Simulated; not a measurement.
# AlN: two normal modes frozen in

Program: an electronic-structure code. Level of theory: DFT LDA, scalar-relativistic, plane waves, PAW. These are calculated values, not measurements.

## Step 1: Starting point

Symmetry: Fm-3m, No. 225, cubic system. Conventional cell: a = 4.069 Å, b = 4.069 Å, c = 4.069 Å, α = 90.00°, β = 90.00°, γ = 90.00°. Around Al (site symmetry m-3m) lie 6 N at 2.03 Å. Around N (site symmetry m-3m) lie 6 Al at 2.03 Å.

Structure file:

```xyz
2
Lattice="0.0000 2.0345 2.0345 2.0345 0.0000 2.0345 2.0345 2.0345 0.0000" Properties=species:S:1:pos:R:3 pbc="T T T"
Al    2.0345    2.0345    2.0345
N     0.0000    0.0000    0.0000
```

The structure comes from the Materials Project (structure only). Such an entry need not be the stable form.

## Step 7: Plan of the scan

The energy is mapped over two normal modes frozen in (zone-centre modes of the cell shown, which folds in the wave vector (0, 1/2, 1/2) of the primitive cell).

- amplitude of mode 10 (581 cm⁻¹), largest displacement: 11 values from −0.089 to 0.089 Å
- amplitude of mode 12 (731 cm⁻¹), largest displacement: 11 values from −0.074 to 0.074 Å

Nothing else is relaxed (the cell and all other modes fixed). Energies count from the relaxed high-symmetry cell. Points are written as (first, second).

The patterns, per unit of each coordinate (Å):

```tsv
atom	x1	y1	z1	x2	y2	z2
Al1	0.000	0.213	0.000	-0.015	0.000	0.000
Al2	0.000	-0.213	0.000	0.015	0.000	0.000
N3	0.000	1.000	0.000	1.000	0.000	0.000
N4	0.000	-1.000	0.000	-1.000	0.000	0.000
```

(The set-up runs are not shown.)

## Step 8: Point (−0.053 Å, −0.074 Å)

input.yaml reads:

```yaml
crystal:
  lattice:
    - [0.0, -2.0055201245, -2.0055201245]
    - [0.0, 2.0055201245, -2.0055201245]
    - [4.0110402489, 0.0, 0.0]
  atoms:
    - { symbol: Al, position: [0.5028305949, 0.4971694051, 0.0002768981] }
    - { symbol: Al, position: [-0.0028305949, 0.0028305949, 0.4997231019] }
    - { symbol: "N", position: [0.5133132546, 0.4866867454, 0.4815509206] }
    - { symbol: "N", position: [-0.0133132546, 1.0133132546, 0.0184490794] }
basis:
  ecutwfc: 520.0
kpoints:
  mp_grid: { grid: [8, 8, 6] }
hamiltonian:
  xc: lda
scf:
  occupations: { method: gaussian, width: 0.05 }
output:
  forces: true
  stress: true
  eigenvalues: true
```

Command:

```
$ dft run input.yaml --threads 1 --pin off --max-ram 2048MiB --backend cpu --events-out ev --progress --plain --runs-dir out
```

**Question.** How long does this run take on 1 thread of Arm Neoverse N1, shared host, and how much memory does it need?

About 6.5 s, with a peak of 0.36 GiB.
